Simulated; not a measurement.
# Ba: a test of stability by relaxation

The task, for Ba: relax the cell and disturb the structure and relax it again.

Program: an electronic-structure code. Level of theory: DFT PBE, scalar-relativistic, plane waves, PAW. These are calculated values, not measurements.

## Step 1: The system as given

Symmetry: P4/mmm, No. 123, tetragonal system. Conventional cell: a = 4.000 Å, b = 4.000 Å, c = 3.606 Å, α = 90.00°, β = 90.00°, γ = 90.00°. Ba (site symmetry 4/mmm) is surrounded by 6 Ba at 3.61 to 4.00 Å.

Coordinates:

```xyz
1
Lattice="3.9996 0.0000 0.0000 0.0000 3.9996 0.0000 0.0000 0.0000 3.6055" Properties=species:S:1:pos:R:3 pbc="T T T"
Ba    1.9998    1.9998    1.8028
```

The structure comes from the Materials Project (structure only).

## Step 2: Quick check of gap, pressure and forces

input.yaml

```yaml
crystal:
  lattice:
    - [3.99965, 0.0, 0.0]
    - [0.0, 3.99965, 0.0]
    - [0.0, 0.0, 3.605539]
  atoms:
    - { symbol: Ba, position: [0.5, 0.5, 0.5] }
basis:
  ecutwfc: 420
kpoints:
  mp_grid: { grid: [4, 4, 6] }
hamiltonian:
  xc: pbe
scf:
  occupations: { method: gaussian, width: 0.1 }
output:
  forces: true
  stress: true
  eigenvalues: true
```

On the command line:

```
$ dft run input.yaml --threads 2 --pin off --max-ram 5120MiB --backend cpu --events-out ev --progress --plain --runs-dir out
```

The log of the run:

```text
[... 28 lines left out ...]
SCF 1 converged in 6 iterations: F = -5949.169970 eV  dr2 = 1.11e-8
SCF converged after 6 iterations
Free energy (F): -5949.169970 eV
Harris-Foulkes:  -5949.169970 eV  (|F-HF|=2.94e-9)
Internal energy: -5949.162435 eV  (E = F + TS)
E sigma→0 (E₀):  -5949.166202 eV
Entropy (-TS):   -0.007535 eV (-7.535 meV/atom)
Fermi energy:    6.344255 eV
--- Per-component energies (eV) ---
  E_band       = -80.098167
  E_kinetic    = 167.432347
  E_local      = -373.597760  (includes V_loc(G=0)·N_el)
  E_nonlocal   = 57.233943
  E_hartree    = 119.468058
  E_xc         = -167.020272
  E_vxc        = -134.310080  (∫ρ·V_xc dr)
  E_paw        = -5225.882752  (= ΣΔE_a)
  E_vpaw       = -35.792281  (= ΣTr[D̂ρ^β])
  E_aug_tail   = -0.000002  (compensation charges beyond the density's cutoff)
  E_ewald      = -526.795997
  E_smearing   = -0.007535  (= −TS)
  E_closure    = 0.000000  (closes the sum)
  Σ components = -5949.169970   (vs F -5949.169970, Δ=0.00e0)
--- Forces (eV/Å), atoms counted from 1 ---
  atom   1  Ba     0.00000000     0.00000000     0.00000000
  max |Σ_I F_I| component: 1.18e-29 eV/Å
--- Stress (GPa, compression-positive) ---
       -0.805256       0.000000       0.000000
        0.000000      -0.805256       0.000000
        0.000000       0.000000       3.194214
  P = ⅓ Tr σ = 0.5279 GPa (5.279 kbar)
--- Band table (eV; the first three rows and the last of 24) ---
  k-point 0: bands = ["-22.6608", "-7.5124", "-7.5124", "-7.1710", "3.8859", "6.3886", "6.4389", "11.1441", "11.9587"]
  k-point 1: bands = ["-22.6218", "-7.5689", "-7.4730", "-7.4730", "4.3576", "6.6306", "7.1330", "10.3535", "10.3535"]
  k-point 2: bands = ["-22.5421", "-8.2724", "-7.3925", "-7.3925", "5.3581", "7.1014", "8.2050", "9.0296", "9.0296"]
  k-point 23: bands = ["-22.4049", "-8.4070", "-7.8628", "-7.8628", "6.0820", "6.0820", "6.8741", "9.8389", "12.1885"]
```

It took 0.69 s on 2 threads of Arm Neoverse V1, shared host; peak memory 0.28 GiB.

Read-out: pressure 0.5 GPa, largest force 0.00 eV/Å, gap on this mesh none (metal). The gap decides the next run's mesh: 10×10×12 points.

## Step 3: Full relaxation

input.yaml, as its differences from that of step 2:

```diff
@@ -10,3 +10,3 @@
 kpoints:
-  mp_grid: { grid: [4, 4, 6] }
+  mp_grid: { grid: [10, 10, 12] }
 hamiltonian:
@@ -19 +19,6 @@
   eigenvalues: true
+relax:
+  adjacent_minimum: "off"
+  f_tol: 0.005
+  max_steps: 80
+  cell: { stress_tol: 0.05 }
```

On the command line:

```
$ dft run input.yaml --threads 2 --pin off --max-ram 5120MiB --backend cpu --events-out ev --progress --plain --runs-dir out
```

The log of the run:

```text
Warning: RAYON_NUM_THREADS=2 ignored (pool sized by the plan → 2); use --threads N
Engine: dft, aarch64-unknown-linux-gnu
Pseudopotentials: kind: paw
Pseudopotential: Ba, paw, valence charge 10, recommended cutoff 420 eV (normal), Ba.paw
Functional definition: PBE
  parameter kappa = 0.804
  parameter beta = 0.06672455060314922
  exchange = pbe_x(kappa = kappa, mu = beta*pi^2/3)
  correlation = pbe_c(beta = beta)
Crystal: 1 atoms, lattice volume = 57.679 Å³
Basis set: ecut = 420 eV, 1085 PW (Γ), exchange–correlation on 54×54×50 points (8 copies of the dense FFT grid, shifted against one another)
Bands: 9, of which v1, the nominal top of the filled ones, is band 5 counted from 1 (4 counted from 0)
Symmetry: 16 space group operations
Space group: P4/mmm (ITA 123), of the structure as read, at distance tolerance 3.9e-5 Å
k-points: 147 of 1200
Non-local potential: Ba, projectors of the file, l = 0: 3, l = 1: 2, l = 2: 2, l = 3: 2
PAW form: soft (Blöchl's): semilocal exchange-correlation on the pseudo side does not see the compensation charge
PAW one-centre angular grid: Ba, 194 points (default); XC on 64 Gauss nodes
Initial density: superposition of atomic densities (neutral atoms: chi_scale 0, normalization atom), corrected by the library's trained network
Initial wavefunctions: pseudopotential atomic-orbital guess
Functional: x = pbe(κ = 0.804, μ = 0.2195149727645171), c = pbe(β = 0.06672455060314922)
SCF iter   1: F=—  HF=-5949.183419 eV  |F-HF|=—  |Δ(HF+E_count)|=         —  Δρ=2.03e-3  dr2=5.90e-3  ethr=1.77e-3  ⟨swp⟩=7.3  Hψ=12711  notcnv=0
preconditioner: auto → none  [metal: Δε(μ)=0.047 eV  Ē_g=2.791 eV  σ=0.100 eV  W_gap=0.25  n_scr=6 (ndim 8)  ℏωp=6.9 eV  f_vac=0.000  D(μ)=0.75/eV (n_scr^D=0)  sad-step TF]
SCF iter   2: F=—  HF=-5949.183400 eV  |F-HF|=—  |Δ(HF+E_count)|=   1.87e-5  Δρ=1.44e-3  dr2=3.28e-3  ethr=5.90e-5  ⟨swp⟩=1.0  Hψ=2509  notcnv=0
SCF iter   3: F=—  HF=-5949.182947 eV  |F-HF|=—  |Δ(HF+E_count)|=   4.53e-4  Δρ=6.52e-4  dr2=3.93e-4  ethr=3.28e-5  ⟨swp⟩=2.5  Hψ=1915  notcnv=0
SCF iter   4: F=—  HF=-5949.182924 eV  |F-HF|=—  |Δ(HF+E_count)|=   2.27e-5  Δρ=2.32e-4  dr2=4.80e-5  ethr=3.93e-6  ⟨swp⟩=1.0  Hψ=1323  notcnv=0
SCF iter   5: F=—  HF=-5949.182913 eV  |F-HF|=—  |Δ(HF+E_count)|=   1.17e-5  Δρ=2.38e-5  dr2=1.76e-7  ethr=4.80e-7  ⟨swp⟩=2.1  Hψ=2008  notcnv=0
SCF iter   6: F=-5949.182913 eV  HF=-5949.182913 eV  |F-HF|=3.06e-8  |Δ(HF+E_count)|=   3.17e-7  Δρ=6.38e-6  dr2=4.06e-8  ethr=1.00e-9  ⟨swp⟩=7.2  Hψ=9237  notcnv=0
SCF 1 converged in 6 iterations: F = -5949.182913 eV  dr2 = 4.06e-8
relax step   1: F+E_penalty+E_count = -5949.18291302 eV  Δ(F+E_penalty+E_count) = +0.000e0 eV  max|allowed force component| = 0.000e0 eV/Å  Δτ_max = 0.0000 Å  P = +0.575 GPa  Ω = 57.679 Å³  (6 SCF iters, dr2 threshold 1.00e-7 eV, accepted)
Crystal: 1 atoms, lattice volume = 58.521 Å³
Basis set: ecut = 420 eV, 1125 PW (Γ), exchange–correlation on 54×54×50 points (8 copies of the dense FFT grid, shifted against one another)
Initial density: handed on by an earlier stage of this run
Initial wavefunctions: those handed on with the density
iter 1 solved again at ethr=4.24e-5 eV; its pass at ethr=3.10e-3 eV (dr2=4.24e-3 eV) is discarded
SCF iter   1: F=—  HF=-5949.217598 eV  |F-HF|=—  |Δ(HF+E_count)|=         —  Δρ=1.69e-3  dr2=4.53e-3  ethr=4.24e-5  ⟨swp⟩=2.0  Hψ=14899  notcnv=0
preconditioner: auto → none  [metal: Δε(μ)=0.002 eV  Ē_g=2.742 eV  σ=0.100 eV  W_gap=0.01  n_scr=6 (ndim 8)  ℏωp=6.9 eV  f_vac=0.000  D(μ)=0.77/eV (n_scr^D=0)]
SCF iter   2: F=—  HF=-5949.216332 eV  |F-HF|=—  |Δ(HF+E_count)|=   1.27e-3  Δρ=3.99e-4  dr2=1.43e-4  ethr=4.24e-5  ⟨swp⟩=1.8  Hψ=1766  notcnv=0
SCF iter   3: F=—  HF=-5949.216323 eV  |F-HF|=—  |Δ(HF+E_count)|=   8.40e-6  Δρ=1.27e-4  dr2=3.97e-6  ethr=1.43e-6  ⟨swp⟩=2.3  Hψ=1956  notcnv=0
SCF iter   4: F=—  HF=-5949.216333 eV  |F-HF|=—  |Δ(HF+E_count)|=   9.76e-6  Δρ=1.72e-5  dr2=1.93e-7  ethr=3.97e-8  ⟨swp⟩=2.1  Hψ=2049  notcnv=0
SCF iter   5: F=-5949.216333 eV  HF=-5949.216333 eV  |F-HF|=1.05e-8  |Δ(HF+E_count)|=   2.86e-8  Δρ=4.63e-6  dr2=9.58e-9  ethr=1.00e-9  ⟨swp⟩=7.0  Hψ=9110  notcnv=0
SCF 2 converged in 5 iterations: F = -5949.216333 eV  dr2 = 9.58e-9
relax step   2: F+E_penalty+E_count = -5949.21633299 eV  Δ(F+E_penalty+E_count) = -3.342e-2 eV  max|allowed force component| = 0.000e0 eV/Å  Δτ_max = 0.0000 Å  P = +0.416 GPa  Ω = 58.521 Å³  energy of the carried Pulay correction = -5.849e-6 eV  (5 SCF iters, dr2 threshold 1.00e-7 eV, accepted)
Crystal: 1 atoms, lattice volume = 60.163 Å³
Basis set: ecut = 420 eV, 1205 PW (Γ), exchange–correlation on 54×54×50 points (8 copies of the dense FFT grid, shifted against one another)
iter 1 solved again at ethr=7.73e-5 eV; its pass at ethr=3.10e-3 eV (dr2=7.73e-3 eV) is discarded
SCF iter   1: F=—  HF=-5949.237176 eV  |F-HF|=—  |Δ(HF+E_count)|=         —  Δρ=2.17e-3  dr2=8.07e-3  ethr=7.73e-5  ⟨swp⟩=1.9  Hψ=16125  notcnv=0
preconditioner: auto → none  [metal: Δε(μ)=0.017 eV  Ē_g=2.688 eV  σ=0.100 eV  W_gap=0.10  n_scr=6 (ndim 8)  ℏωp=6.8 eV  f_vac=0.000  D(μ)=0.74/eV (n_scr^D=0)]
SCF iter   2: F=—  HF=-5949.234990 eV  |F-HF|=—  |Δ(HF+E_count)|=   2.19e-3  Δρ=4.87e-4  dr2=2.06e-4  ethr=7.73e-5  ⟨swp⟩=1.7  Hψ=1701  notcnv=0
SCF iter   3: F=—  HF=-5949.235006 eV  |F-HF|=—  |Δ(HF+E_count)|=   1.62e-5  Δρ=1.78e-4  dr2=8.69e-6  ethr=2.06e-6  ⟨swp⟩=2.2  Hψ=2032  notcnv=0
SCF iter   4: F=—  HF=-5949.235012 eV  |F-HF|=—  |Δ(HF+E_count)|=   5.96e-6  Δρ=4.01e-5  dr2=1.36e-6  ethr=8.69e-8  ⟨swp⟩=2.2  Hψ=2121  notcnv=0
SCF iter   5: F=—  HF=-5949.235011 eV  |F-HF|=—  |Δ(HF+E_count)|=   4.68e-7  Δρ=1.43e-5  dr2=1.28e-7  ethr=1.36e-8  ⟨swp⟩=2.4  Hψ=2079  notcnv=0
SCF iter   6: F=-5949.235011 eV  HF=-5949.235011 eV  |F-HF|=3.15e-8  |Δ(HF+E_count)|=   2.57e-9  Δρ=7.10e-6  dr2=4.91e-8  ethr=1.00e-9  ⟨swp⟩=6.9  Hψ=8947  notcnv=0
SCF 3 converged in 6 iterations: F = -5949.235011 eV  dr2 = 4.91e-8
relax step   3: F+E_penalty+E_count = -5949.23501112 eV  Δ(F+E_penalty+E_count) = -1.868e-2 eV  max|allowed force component| = 0.000e0 eV/Å  Δτ_max = 0.0000 Å  P = +0.175 GPa  Ω = 60.163 Å³  energy of the carried Pulay correction = -1.805e-5 eV  (6 SCF iters, dr2 threshold 1.00e-7 eV, accepted)
Crystal: 1 atoms, lattice volume = 61.034 Å³
Basis set: ecut = 420 eV, 1213 PW (Γ), exchange–correlation on 54×54×50 points (8 copies of the dense FFT grid, shifted against one another)
iter 1 solved again at ethr=4.21e-6 eV; its pass at ethr=3.10e-3 eV (dr2=4.21e-4 eV) is discarded
SCF iter   1: F=—  HF=-5949.236353 eV  |F-HF|=—  |Δ(HF+E_count)|=         —  Δρ=5.25e-4  dr2=4.47e-4  ethr=4.21e-6  ⟨swp⟩=3.3  Hψ=15667  notcnv=0
preconditioner: auto → none  [metal: Δε(μ)=0.007 eV  Ē_g=2.665 eV  σ=0.100 eV  W_gap=0.04  n_scr=6 (ndim 8)  ℏωp=6.7 eV  f_vac=0.000  D(μ)=0.74/eV (n_scr^D=0)]
SCF iter   2: F=—  HF=-5949.236237 eV  |F-HF|=—  |Δ(HF+E_count)|=   1.15e-4  Δρ=1.28e-4  dr2=1.14e-5  ethr=4.21e-6  ⟨swp⟩=2.0  Hψ=1859  notcnv=0
SCF iter   3: F=—  HF=-5949.236233 eV  |F-HF|=—  |Δ(HF+E_count)|=   4.55e-6  Δρ=4.49e-5  dr2=6.20e-7  ethr=1.14e-7  ⟨swp⟩=2.5  Hψ=2049  notcnv=0
SCF iter   4: F=-5949.236234 eV  HF=-5949.236234 eV  |F-HF|=7.66e-9  |Δ(HF+E_count)|=   8.56e-7  Δρ=3.87e-6  dr2=9.57e-9  ethr=1.00e-9  ⟨swp⟩=8.6  Hψ=10205  notcnv=0
SCF 4 converged in 4 iterations: F = -5949.236234 eV  dr2 = 9.57e-9
relax step   4: F+E_penalty+E_count = -5949.23623369 eV  Δ(F+E_penalty+E_count) = -1.223e-3 eV  max|allowed force component| = 0.000e0 eV/Å  Δτ_max = 0.0000 Å  P = +0.061 GPa  Ω = 61.034 Å³  energy of the carried Pulay correction = -2.501e-5 eV  (4 SCF iters, dr2 threshold 1.00e-7 eV, accepted)
Crystal: 1 atoms, lattice volume = 61.471 Å³
iter 1 solved again at ethr=6.32e-8 eV; its pass at ethr=3.10e-3 eV (dr2=6.32e-6 eV) is discarded
SCF iter   1: F=—  HF=-5949.236340 eV  |F-HF|=—  |Δ(HF+E_count)|=         —  Δρ=1.29e-4  dr2=1.53e-5  ethr=6.32e-8  ⟨swp⟩=3.2  Hψ=15223  notcnv=0
eigensolver tolerance schedule calibrated: the retry pair's looser diagonalisation under-reported the residual by θ = 0.59 (0.13/decade); ethr = c·dr2/N_el runs at the constant in force after the calibration composes with the one it found (an armed cap, an earlier calibration), c = 6.4e-2
preconditioner: auto → none  [metal: Δε(μ)=0.002 eV  Ē_g=2.656 eV  σ=0.100 eV  W_gap=0.01  n_scr=6 (ndim 8)  ℏωp=6.7 eV  f_vac=0.000  D(μ)=0.73/eV (n_scr^D=0)]
SCF iter   2: F=—  HF=-5949.236329 eV  |F-HF|=—  |Δ(HF+E_count)|=   1.09e-5  Δρ=4.09e-5  dr2=8.13e-7  ethr=6.32e-8  ⟨swp⟩=2.2  Hψ=1993  notcnv=0
SCF iter   3: F=—  HF=-5949.236329 eV  |F-HF|=—  |Δ(HF+E_count)|=   5.34e-7  Δρ=1.36e-5  dr2=6.96e-8  ethr=5.20e-9  ⟨swp⟩=2.3  Hψ=2037  notcnv=0
SCF iter   4: F=-5949.236329 eV  HF=-5949.236329 eV  |F-HF|=6.09e-11  |Δ(HF+E_count)|=   1.34e-7  Δρ=7.56e-7  dr2=7.17e-10  ethr=1.18e-10  ⟨swp⟩=8.2  Hψ=9339  notcnv=0
SCF 5 converged in 4 iterations: F = -5949.236329 eV  dr2 = 7.17e-10
relax step   5: F+E_penalty+E_count = -5949.23632932 eV  Δ(F+E_penalty+E_count) = -9.563e-5 eV  max|allowed force component| = 0.000e0 eV/Å  Δτ_max = 0.0000 Å  P = +0.008 GPa  Ω = 61.471 Å³  energy of the carried Pulay correction = -2.865e-5 eV  (4 SCF iters, dr2 threshold 1.85e-8 eV, accepted)
Basis set: ecut = 420 eV, 1213 PW (Γ), exchange–correlation on 54×54×54 points (8 copies of the dense FFT grid, shifted against one another)
Initial wavefunctions: pseudopotential atomic-orbital guess (no wavefunctions were taken with the density)
iter 1 solved again at ethr=1.51e-7 eV; its pass at ethr=3.10e-3 eV (dr2=1.51e-5 eV) is discarded
SCF iter   1: F=—  HF=-5949.236414 eV  |F-HF|=—  |Δ(HF+E_count)|=         —  Δρ=2.63e-5  dr2=5.32e-8  ethr=1.51e-7  ⟨swp⟩=3.2  Hψ=16693  notcnv=0
preconditioner: auto → none  [metal: Δε(μ)=0.031 eV  Ē_g=2.657 eV  σ=0.100 eV  W_gap=0.17  n_scr=6 (ndim 8)  ℏωp=6.7 eV  f_vac=0.000  D(μ)=0.73/eV (n_scr^D=0)]
SCF iter   2: F=—  HF=-5949.236417 eV  |F-HF|=—  |Δ(HF+E_count)|=   2.74e-6  Δρ=1.33e-5  dr2=1.30e-8  ethr=5.32e-10  ⟨swp⟩=2.0  Hψ=2046  notcnv=0
SCF iter   3: F=—  HF=-5949.236417 eV  |F-HF|=—  |Δ(HF+E_count)|=   1.13e-7  Δρ=5.76e-7  dr2=8.85e-11  ethr=1.30e-10  ⟨swp⟩=2.0  Hψ=2075  notcnv=0
SCF iter   4: F=-5949.236417 eV  HF=-5949.236417 eV  |F-HF|=1.09e-11  |Δ(HF+E_count)|=  1.36e-10  Δρ=1.34e-7  dr2=3.54e-12  ethr=1.00e-12  ⟨swp⟩=7.1  Hψ=7726  notcnv=0
SCF 6 converged in 4 iterations: F = -5949.236417 eV  dr2 = 3.54e-12
relax step   6: F+E_penalty+E_count = -5949.23641694 eV  Δ(F+E_penalty+E_count) = -8.762e-5 eV  max|allowed force component| = 0.000e0 eV/Å  Δτ_max = 0.0000 Å  P = +0.011 GPa  Ω = 61.471 Å³  stress off target by 1.47e-2 GPa  SCF on the basis re-selected at this cell (its energy is not comparable with the rows above)  (4 SCF iters)
basis re-selected at this cell: Δ(F+E_penalty+E_count) = -8.762e-5 eV, ΔP = +0.003 GPa vs the last step (what re-selecting the basis moved, of the pressure what is left beyond the Pulay correction that the steps carried, after the strain that the cell walked since its last selection, with what the two solves' SCF thresholds leave and, on support functions, any second-order correction that the steps lacked; it is no measure of the basis error at this ecutwfc). The dense FFT grid was sized anew with the basis: this SCF ran on 27×27×27 points, the steps before it on 27×27×25, so part of this shift can come from that change (see relax.cell in the input reference). This SCF's stress stands 1.47e-2 GPa from its target on what of the cell is left free (relax.cell.stress_tol is 5.00e-2 GPa) and its largest allowed force component is 0.00e0 eV/Å (relax.f_tol is 5.00e-3 eV/Å): within both
SCF converged after 4 iterations
Free energy (F): -5949.236417 eV
Harris-Foulkes:  -5949.236417 eV  (|F-HF|=1.09e-11)
Internal energy: -5949.232758 eV  (E = F + TS)
E sigma→0 (E₀):  -5949.234588 eV
Entropy (-TS):   -0.003658 eV (-3.658 meV/atom)
Fermi energy:    5.962367 eV
--- Per-component energies (eV) ---
  E_band       = -85.617056
  E_kinetic    = 166.761628
  E_local      = -386.052330  (includes V_loc(G=0)·N_el)
  E_nonlocal   = 57.130891
  E_hartree    = 123.083216
  E_xc         = -166.705414
  E_vxc        = -133.860590  (∫ρ·V_xc dr)
  E_paw        = -5225.838960  (= ΣΔE_a)
  E_vpaw       = -35.763092  (= ΣTr[D̂ρ^β])
  E_aug_tail   = -0.000002  (compensation charges beyond the density's cutoff)
  E_ewald      = -517.611788
  E_smearing   = -0.003658  (= −TS)
  E_closure    = 0.000000  (closes the sum)
  Σ components = -5949.236417   (vs F -5949.236417, Δ=0.00e0)
--- Forces (eV/Å), atoms counted from 1 ---
  atom   1  Ba     0.00000000     0.00000000    -0.00000000
  max |Σ_I F_I| component: 1.10e-29 eV/Å
--- Stress (GPa, compression-positive) ---
        0.009485      -0.000000      -0.000000
       -0.000000       0.009485      -0.000000
       -0.000000      -0.000000       0.014711
  P = ⅓ Tr σ = 0.0112 GPa (0.112 kbar)
--- Band table (eV; the first three rows and the last of 147) ---
  k-point 0: bands = ["-23.1982", "-8.0340", "-8.0340", "-8.0303", "3.3772", "5.9981", "5.9986", "10.8169", "10.8248"]
  k-point 1: bands = ["-23.1943", "-8.0829", "-8.0296", "-8.0296", "3.4823", "6.0302", "6.1054", "10.4727", "10.4727"]
  k-point 2: bands = ["-23.1834", "-8.2227", "-8.0173", "-8.0173", "3.7697", "6.1217", "6.4005", "9.8904", "9.8904"]
  k-point 146: bands = ["-23.0247", "-8.5490", "-8.5458", "-8.5458", "5.9068", "5.9068", "5.9134", "9.3173", "11.5478"]
--- Relaxed structure (5 steps of the walk, 5 accepted, 1 SCFs on fresh bases) ---
  F+E_penalty+E_count = -5949.23641694 eV   max|allowed force component| = 0.000e0 eV/Å   (the final SCF, on the basis selected at the relaxed cell)
  cell:  # Å, volume = 61.4705 Å³
    - [3.948035767449661, 1.9936905457766065e-34, 0.0]
    - [1.9936905457766065e-34, 3.948035767449661, 0.0]
    - [0.0, 0.0, 3.943709048119647]
  atoms:
    - { symbol: Ba, position: [0.49999999999999994, 0.49999999999999994, 0.5] }
```

Run time: 20 s. Hardware: 2 threads of Arm Neoverse V1, shared host; peak memory 0.39 GiB.

Step by step:

```csv
step,E - E(step 1) (eV/cell),largest force component (eV/Å),pressure (GPa),volume (Å³)
1,0.0000,0.0000,0.57,57.68
2,-0.0334,0.0000,0.42,58.52
3,-0.0521,0.0000,0.17,60.16
4,-0.0533,0.0000,0.06,61.03
5,-0.0534,0.0000,0.01,61.47
6,-0.0535,0.0000,0.01,61.47
```

Step 1 is the start. Step 6 repeats the geometry before it on a plane-wave basis chosen anew for that cell, so its energy need not be comparable with the rows above.

|  | before | after | change |
| --- | --- | --- | --- |
| a (Å) | 4.000 | 3.948 | -1.3 % |
| b (Å) | 4.000 | 3.948 | -1.3 % |
| c (Å) | 3.606 | 3.944 | +9.4 % |
| volume (Å³/atom) | 57.68 | 61.47 | +6.6 % |
| shortest distance (Å) | 3.606 | 3.944 | +9.4 % |
| space group (0.01 Å) | P4/mmm | Pm-3m | changed |

Forces and stress were held to the start's 16 operations: a distortion of lower symmetry was not tested.

## Step 4: The reference: the undisturbed cell on the scan's mesh

input.yaml

```yaml
crystal:
  lattice:
    - [3.9480357674, 0.0, 0.0]
    - [0.0, 3.9480357674, 0.0]
    - [0.0, 0.0, 3.9437090481]
  atoms:
    - { symbol: Ba, position: [0.5, 0.5, 0.5] }
basis:
  ecutwfc: 420
kpoints:
  mp_grid: { grid: [8, 8, 8] }
hamiltonian:
  xc: pbe
scf:
  occupations: { method: gaussian, width: 0.15 }
output:
  forces: true
  stress: true
  eigenvalues: true
```

On the command line:

```
$ dft run input.yaml --threads 2 --pin off --max-ram 5120MiB --backend cpu --events-out ev --progress --plain --runs-dir out
```

The log of the run (excerpt; [...] marks lines left out):

```text
Warning: RAYON_NUM_THREADS=2 ignored (pool sized by the plan → 2); use --threads N
[...]
[... 3 set-up lines as earlier in the session ...]
[...]
Crystal: 1 atoms, lattice volume = 61.471 Å³
Basis set: ecut = 420 eV, 1213 PW (Γ), exchange–correlation on 54×54×54 points (8 copies of the dense FFT grid, shifted against one another)
Bands: 9, of which v1, the nominal top of the filled ones, is band 5 counted from 1 (4 counted from 0)
[... 2 set-up lines as earlier in the session ...]
k-points: 75 of 512
[...]
SCF iter   1: F=—  HF=-5949.239912 eV  |F-HF|=—  |Δ(HF+E_count)|=         —  Δρ=1.72e-3  dr2=5.31e-3  ethr=1.77e-3  ⟨swp⟩=7.1  Hψ=6286  notcnv=0
[...]
SCF iter   6: F=-5949.239041 eV  HF=-5949.239041 eV  |F-HF|=3.71e-8  |Δ(HF+E_count)|=   7.73e-7  Δρ=8.10e-6  dr2=5.86e-8  ethr=1.00e-9  ⟨swp⟩=4.9  Hψ=4660  notcnv=0
[...]
SCF converged after 6 iterations
Free energy (F): -5949.239041 eV
[...]
E sigma→0 (E₀):  -5949.235682 eV
Entropy (-TS):   -0.006717 eV (-6.717 meV/atom)
Fermi energy:    5.936880 eV
[...]
--- Forces (eV/Å), atoms counted from 1 ---
  atom   1  Ba     0.00000000     0.00000000     0.00000000
[...]
--- Stress (GPa, compression-positive) ---
       -0.012820       0.000000       0.000000
        0.000000      -0.012820       0.000000
        0.000000       0.000000       0.020486
  P = ⅓ Tr σ = -0.0017 GPa (-0.017 kbar)
--- Band table (eV; the first three rows and the last of 75) ---
  k-point 0: bands = ["-23.1970", "-8.0327", "-8.0327", "-8.0298", "3.3774", "5.9987", "5.9990", "10.8181", "10.8253"]
[...]
```

It took 1.7 s on 2 threads of Arm Neoverse V1, shared host; peak memory 0.33 GiB.

The reference gives a free energy of -5949.2390 eV, pressure 0.00 GPa, largest force 0.000 eV/Å and gap on the mesh none (metal).

(Part 1 of 2 ends here.)
